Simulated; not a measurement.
# AlGaAs2: a frozen normal mode

The task, for AlGaAs2: freeze in mode 4 at growing amplitude.

Computed with an electronic-structure code (DFT PBEsol, scalar-relativistic, plane waves, PAW, unless a step's input says otherwise).

## 1. The starting structure

It takes space group R3m (No. 160, trigonal). Conventional cell: a = 4.011 Å, b = 4.011 Å, c = 19.638 Å, α = 90.00°, β = 90.00°, γ = 120.00°. Al (site symmetry 3m) has 4 As at 2.45 to 2.46 Å in its first shell of neighbours. Ga (site symmetry 3m) has 4 As at 2.46 Å in its first shell of neighbours. Around As (site symmetry 3m) lie 1 Al at 2.46 Å and 3 Ga at 2.46 Å. Around As (site symmetry 3m) lie 3 Al at 2.45 Å and 1 Ga at 2.46 Å.

Coordinates:

```cif
data_structure
_symmetry_space_group_name_H-M 'R3m:H'
_symmetry_Int_Tables_number 160
_cell_length_a 4.0113
_cell_length_b 4.0113
_cell_length_c 19.6376
_cell_angle_alpha 90.000
_cell_angle_beta 90.000
_cell_angle_gamma 120.000
_cell_volume 273.65
loop_
_atom_site_label
_atom_site_type_symbol
_atom_site_symmetry_multiplicity
_atom_site_Wyckoff_symbol
_atom_site_fract_x
_atom_site_fract_y
_atom_site_fract_z
_atom_site_occupancy
Al1 Al 3 a 0.00000 0.00000 0.00024 1
Ga1 Ga 3 a 0.33333 0.66667 0.16654 1
As1 As 3 a 0.66667 0.33333 0.20849 1
As2 As 3 a 0.33333 0.66667 0.04140 1
```

It goes back to an entry of the Materials Project, which need not be the stable form.

The cell is taken as given, not relaxed at this level.

## 2. Zero of energy

Reference values: F = -13895.2903 eV; pressure -0.13 GPa; largest force 0.039 eV/Å; gap on the mesh 0.81 eV. It was computed beforehand with the settings of the runs below.

## 3. Setting up a frozen normal mode

Mode 4 of the phonon run on this cell, counted from the lowest, is frozen in: each atom moves by x times its row below, so x is the largest displacement.

```
atom      ux     uy     uz
 Al1   0.987  0.000  0.000
 Ga2  -0.725  0.000  0.000
 As3  -0.680  0.000  0.000
 As4   1.000  0.000  0.000
```

## 4. x = -0.200 Å

File input.yaml:

```yaml
crystal:
  lattice:
    - [2.0056614335, 1.1579691685, 6.5458783057]
    - [-2.0056614335, 1.1579691685, 6.5458783057]
    - [0.0, -2.3159383371, 6.5458783057]
  atoms:
    - { symbol: Al, position: [0.9505574358, 1.0489603242, 0.99975888] }
    - { symbol: Ga, position: [0.5362934537, 0.4639644463, 0.50012895] }
    - { symbol: As, position: [0.1587668835, 0.0909215965, 0.12484424] }
    - { symbol: As, position: [0.5754100663, 0.6751277937, 0.62526893] }
basis:
  ecutwfc: 420
kpoints:
  mp_grid: { grid: [12, 12, 12] }
hamiltonian:
  xc: pbesol
scf:
  occupations: { method: gaussian, width: 0.05 }
output:
  forces: true
  stress: true
  eigenvalues: true
```

Command:

```
$ dft run input.yaml --threads 2 --pin off --max-ram 5120MiB --backend cpu --events-out ev --progress --plain --runs-dir out
```

Standard output, shortened:

```text
Warning: RAYON_NUM_THREADS=2 ignored (pool sized by the plan → 2); use --threads N
[...]
Pseudopotentials: kind: paw
Pseudopotential: Al, paw, valence charge 3, recommended cutoff 420 eV (normal), Al.paw
Pseudopotential: Ga, paw, valence charge 13, recommended cutoff 420 eV (normal), Ga.paw
Pseudopotential: As, paw, valence charge 15, recommended cutoff 420 eV (normal), As.paw
Functional definition: PBEsol
[...]
Crystal: 4 atoms, lattice volume = 91.217 Å³
Basis set: ecut = 420 eV, 1779 PW (Γ), FFT grids on a1−a3, a2−a3, a3, exchange–correlation on 54×54×96 points (8 copies of the dense FFT grid, shifted against one another)
Bands: 28, of which v1, the nominal top of the filled ones, is band 23 counted from 1 (22 counted from 0)
Symmetry: 1 space group operations
Space group: P1 (ITA 1), of the structure as read, at distance tolerance 4.5e-5 Å
k-points: 868 of 1728 (time reversal used)
[...]
SCF iter   1: F=—  HF=-13895.242097 eV  |F-HF|=—  |Δ(HF+E_count)|=         —  Δρ=2.98e-3  dr2=1.49e-2  ethr=1.77e-3  ⟨swp⟩=6.1  Hψ=106287  notcnv=0
[...]
SCF iter   7: F=-13895.236543 eV  HF=-13895.236543 eV  |F-HF|=1.60e-8  |Δ(HF+E_count)|=   3.74e-7  Δρ=5.52e-6  dr2=2.70e-8  ethr=2.17e-10  ⟨swp⟩=5.5  Hψ=102950  notcnv=0
[...]
SCF converged after 7 iterations
Free energy (F): -13895.236543 eV
[...]
E sigma→0 (E₀):  -13895.236543 eV
Fermi energy:    7.494494 eV
[...]
--- Forces (eV/Å), atoms counted from 1 ---
  atom   1  Al     0.08790643    -0.00547501     0.09572027
  atom   2  Ga    -0.16033741    -0.01075648     0.12105706
  atom   3  As    -0.16800950     0.01039285    -0.07891604
  atom   4  As     0.24043753     0.00583748    -0.13787265
[...]
--- Stress (GPa, compression-positive) ---
       -0.398362       0.085158       0.033580
        0.085163      -0.067301      -0.081022
        0.033579      -0.081016      -0.874315
  P = ⅓ Tr σ = -0.4467 GPa (-4.467 kbar)
--- Band table (eV; the first three rows and the last of 868) ---
  k-point 0: bands = ["-27.8118", "-27.8096", "-27.7891", "-27.7844", "-27.7813", "-27.6509", "-27.6396", "-27.6373", "-27.6224", "-27.6186", "-7.5361", "-7.4949", "-7.4879", "-7.4290", "-7.4277", "-5.2039", "-3.6133", "1.0141", "6.0696", "6.1147", "6.9975", "7.0455", "7.1251", "7.8639", [...]
[...]
```

Run time: 70 s. Hardware: 2 threads of Intel Xeon Platinum 8124M at 3.00GHz (Skylake/Cascade Lake), shared host; peak memory 1.8 GiB.

## 5. At x = 0.150 Å

File input.yaml:

```yaml
crystal:
  lattice:
    - [2.0056614335, 1.1579691685, 6.5458783057]
    - [-2.0056614335, 1.1579691685, 6.5458783057]
    - [0.0, -2.3159383371, 6.5458783057]
  atoms:
    - { symbol: Al, position: [1.0366599631, 0.9628577969, 0.99975888] }
    - { symbol: Ga, position: [0.4730055722, 0.5272523278, 0.50012895] }
    - { symbol: As, position: [0.0994022574, 0.1502862226, 0.12484424] }
    - { symbol: As, position: [0.6626630778, 0.5878747822, 0.62526893] }
basis:
  ecutwfc: 420
kpoints:
  mp_grid: { grid: [12, 12, 12] }
hamiltonian:
  xc: pbesol
scf:
  occupations: { method: gaussian, width: 0.05 }
output:
  forces: true
  stress: true
  eigenvalues: true
```

Command:

```
$ dft run input.yaml --threads 2 --pin off --max-ram 5120MiB --backend cpu --events-out ev --progress --plain --runs-dir out
```

Standard output, shortened:

```text
[...]
SCF converged after 7 iterations
Free energy (F): -13895.260576 eV
[...]
E sigma→0 (E₀):  -13895.260576 eV
Fermi energy:    7.482928 eV
[...]
--- Forces (eV/Å), atoms counted from 1 ---
  atom   1  Al    -0.06343455    -0.00307400     0.05088700
  atom   2  Ga     0.11747193    -0.00607621     0.07302671
  atom   3  As     0.12117363     0.00589011    -0.02911601
  atom   4  As    -0.17520890     0.00325956    -0.09481014
[...]
--- Stress (GPa, compression-positive) ---
       -0.286098      -0.061478      -0.027951
       -0.061482      -0.101596      -0.045304
       -0.027950      -0.045297      -0.550155
  P = ⅓ Tr σ = -0.3126 GPa (-3.126 kbar)
--- Band table (eV; the first three rows and the last of 868) ---
  k-point 0: bands = ["-27.8080", "-27.8065", "-27.7850", "-27.7821", "-27.7791", "-27.6519", "-27.6403", "-27.6387", "-27.6231", "-27.6202", "-7.5379", "-7.4937", "-7.4886", "-7.4279", "-7.4270", "-5.2103", "-3.6148", "0.9942", "6.0652", "6.0997", "7.0291", "7.0552", "7.0939", "7.8719", [...]
[...]
```

Wall time 71 s (2 threads of Intel Xeon Platinum 8124M at 3.00GHz (Skylake/Cascade Lake), shared host); peak memory 1.8 GiB.

## 6. Point x = -0.100 Å

File input.yaml:

```yaml
crystal:
  lattice:
    - [2.0056614335, 1.1579691685, 6.5458783057]
    - [-2.0056614335, 1.1579691685, 6.5458783057]
    - [0.0, -2.3159383371, 6.5458783057]
  atoms:
    - { symbol: Al, position: [0.9751581579, 1.0243596021, 0.99975888] }
    - { symbol: Ga, position: [0.5182112018, 0.4820466982, 0.50012895] }
    - { symbol: As, position: [0.1418055618, 0.1078829182, 0.12484424] }
    - { symbol: As, position: [0.6003394982, 0.6501983618, 0.62526893] }
basis:
  ecutwfc: 420
kpoints:
  mp_grid: { grid: [12, 12, 12] }
hamiltonian:
  xc: pbesol
scf:
  occupations: { method: gaussian, width: 0.05 }
output:
  forces: true
  stress: true
  eigenvalues: true
```

Command:

```
$ dft run input.yaml --threads 2 --pin off --max-ram 5120MiB --backend cpu --events-out ev --progress --plain --runs-dir out
```

Standard output, shortened:

```text
[...]
SCF converged after 7 iterations
Free energy (F): -13895.277265 eV
[...]
E sigma→0 (E₀):  -13895.277265 eV
Fermi energy:    7.475866 eV
[...]
--- Forces (eV/Å), atoms counted from 1 ---
  atom   1  Al     0.04098975    -0.00136495     0.01703991
  atom   2  Ga    -0.07685828    -0.00270875     0.03664501
  atom   3  As    -0.07831905     0.00263251     0.00833993
  atom   4  As     0.11418613     0.00144098    -0.06203801
[...]
--- Stress (GPa, compression-positive) ---
       -0.208295       0.039806       0.019929
        0.039809      -0.126917      -0.020045
        0.019928      -0.020037      -0.301830
  P = ⅓ Tr σ = -0.2123 GPa (-2.123 kbar)
--- Band table (eV; the first three rows and the last of 868) ---
  k-point 0: bands = ["-27.8050", "-27.8042", "-27.7817", "-27.7805", "-27.7777", "-27.6526", "-27.6408", "-27.6398", "-27.6235", "-27.6215", "-7.5393", "-7.4927", "-7.4893", "-7.4271", "-7.4265", "-5.2149", "-3.6159", "0.9798", "6.0638", "6.0870", "7.0520", "7.0598", "7.0742", "7.8775", [...]
[...]
```

It took 71 s on 2 threads of Intel Xeon Platinum 8124M at 3.00GHz (Skylake/Cascade Lake), shared host; peak memory 1.8 GiB.

## 7. At x = 0.050 Å

File input.yaml:

```yaml
crystal:
  lattice:
    - [2.0056614335, 1.1579691685, 6.5458783057]
    - [-2.0056614335, 1.1579691685, 6.5458783057]
    - [0.0, -2.3159383371, 6.5458783057]
  atoms:
    - { symbol: Al, position: [1.012059241, 0.987458519, 0.99975888] }
    - { symbol: Ga, position: [0.4910878241, 0.5091700759, 0.50012895] }
    - { symbol: As, position: [0.1163635791, 0.1333249009, 0.12484424] }
    - { symbol: As, position: [0.6377336459, 0.6128042141, 0.62526893] }
basis:
  ecutwfc: 420
kpoints:
  mp_grid: { grid: [12, 12, 12] }
hamiltonian:
  xc: pbesol
scf:
  occupations: { method: gaussian, width: 0.05 }
output:
  forces: true
  stress: true
  eigenvalues: true
```

Command:

```
$ dft run input.yaml --threads 2 --pin off --max-ram 5120MiB --backend cpu --events-out ev --progress --plain --runs-dir out
```

Standard output, shortened:

```text
Warning: RAYON_NUM_THREADS=2 ignored (pool sized by the plan → 2); use --threads N
[...]
[... 5 set-up lines as earlier in the session ...]
[...]
Crystal: 4 atoms, lattice volume = 91.217 Å³
Basis set: ecut = 420 eV, 1779 PW (Γ), FFT grids on a1−a3, a2−a3, a3, exchange–correlation on 54×54×96 points (8 copies of the dense FFT grid, shifted against one another)
Bands: 28, of which v1, the nominal top of the filled ones, is band 23 counted from 1 (22 counted from 0)
[... 2 set-up lines as earlier in the session ...]
k-points: 868 of 1728 (time reversal used)
[...]
SCF iter   1: F=—  HF=-13895.292967 eV  |F-HF|=—  |Δ(HF+E_count)|=         —  Δρ=3.06e-3  dr2=1.62e-2  ethr=1.77e-3  ⟨swp⟩=6.2  Hψ=106428  notcnv=0
[...]
SCF iter   7: F=-13895.287075 eV  HF=-13895.287075 eV  |F-HF|=3.11e-8  |Δ(HF+E_count)|=   4.82e-7  Δρ=6.00e-6  dr2=2.97e-8  ethr=2.17e-10  ⟨swp⟩=5.7  Hψ=103125  notcnv=0
[...]
SCF converged after 7 iterations
Free energy (F): -13895.287075 eV
[...]
E sigma→0 (E₀):  -13895.287075 eV
Fermi energy:    7.476454 eV
[...]
--- Forces (eV/Å), atoms counted from 1 ---
  atom   1  Al    -0.02008170    -0.00034139    -0.00402396
  atom   2  Ga     0.03796459    -0.00067854     0.01395417
  atom   3  As     0.03838653     0.00066027     0.03159500
  atom   4  As    -0.05626893     0.00035963    -0.04153866
[...]
--- Stress (GPa, compression-positive) ---
       -0.162689      -0.019541      -0.010348
       -0.019543      -0.142447      -0.004998
       -0.010347      -0.004990      -0.145839
  P = ⅓ Tr σ = -0.1503 GPa (-1.503 kbar)
--- Band table (eV; the first three rows and the last of 868) ---
[... band rows left out ...]
[...]
```

It took 72 s on 2 threads of Intel Xeon Platinum 8124M at 3.00GHz (Skylake/Cascade Lake), shared host; peak memory 1.8 GiB.

## 8. x = 0.175 Å

File input.yaml:

```yaml
crystal:
  lattice:
    - [2.0056614335, 1.1579691685, 6.5458783057]
    - [-2.0056614335, 1.1579691685, 6.5458783057]
    - [0.0, -2.3159383371, 6.5458783057]
  atoms:
    - { symbol: Al, position: [1.0428101437, 0.9567076163, 0.99975888] }
    - { symbol: Ga, position: [0.4684850093, 0.5317728907, 0.50012895] }
    - { symbol: As, position: [0.0951619269, 0.1545265531, 0.12484424] }
    - { symbol: As, position: [0.6688954357, 0.5816424243, 0.62526893] }
basis:
  ecutwfc: 420
kpoints:
  mp_grid: { grid: [12, 12, 12] }
hamiltonian:
  xc: pbesol
scf:
  occupations: { method: gaussian, width: 0.05 }
output:
  forces: true
  stress: true
  eigenvalues: true
```

Command:

```
$ dft run input.yaml --threads 2 --pin off --max-ram 5120MiB --backend cpu --events-out ev --progress --plain --runs-dir out
```

Standard output, shortened:

```text
[...]
SCF converged after 7 iterations
Free energy (F): -13895.249512 eV
[...]
E sigma→0 (E₀):  -13895.249512 eV
Fermi energy:    7.488285 eV
[...]
--- Forces (eV/Å), atoms counted from 1 ---
  atom   1  Al    -0.07539749    -0.00418753     0.07206613
  atom   2  Ga     0.13860283    -0.00825420     0.09573833
  atom   3  As     0.14404340     0.00798882    -0.05261267
  atom   4  As    -0.20724629     0.00445198    -0.11520383
[...]
--- Stress (GPa, compression-positive) ---
       -0.337770      -0.073034      -0.031119
       -0.073038      -0.085509      -0.061838
       -0.031118      -0.061831      -0.703990
  P = ⅓ Tr σ = -0.3758 GPa (-3.758 kbar)
--- Band table (eV; the first three rows and the last of 868) ---
  k-point 0: bands = ["-27.8098", "-27.8079", "-27.7869", "-27.7832", "-27.7801", "-27.6514", "-27.6400", "-27.6380", "-27.6228", "-27.6194", "-7.5370", "-7.4943", "-7.4882", "-7.4284", "-7.4273", "-5.2073", "-3.6141", "1.0035", "6.0670", "6.1069", "7.0143", "7.0508", "7.1084", "7.8682", [...]
[...]
```

It took 72 s on 2 threads of Intel Xeon Platinum 8124M at 3.00GHz (Skylake/Cascade Lake), shared host; peak memory 1.8 GiB.

(Part 1 of 2 ends here.)
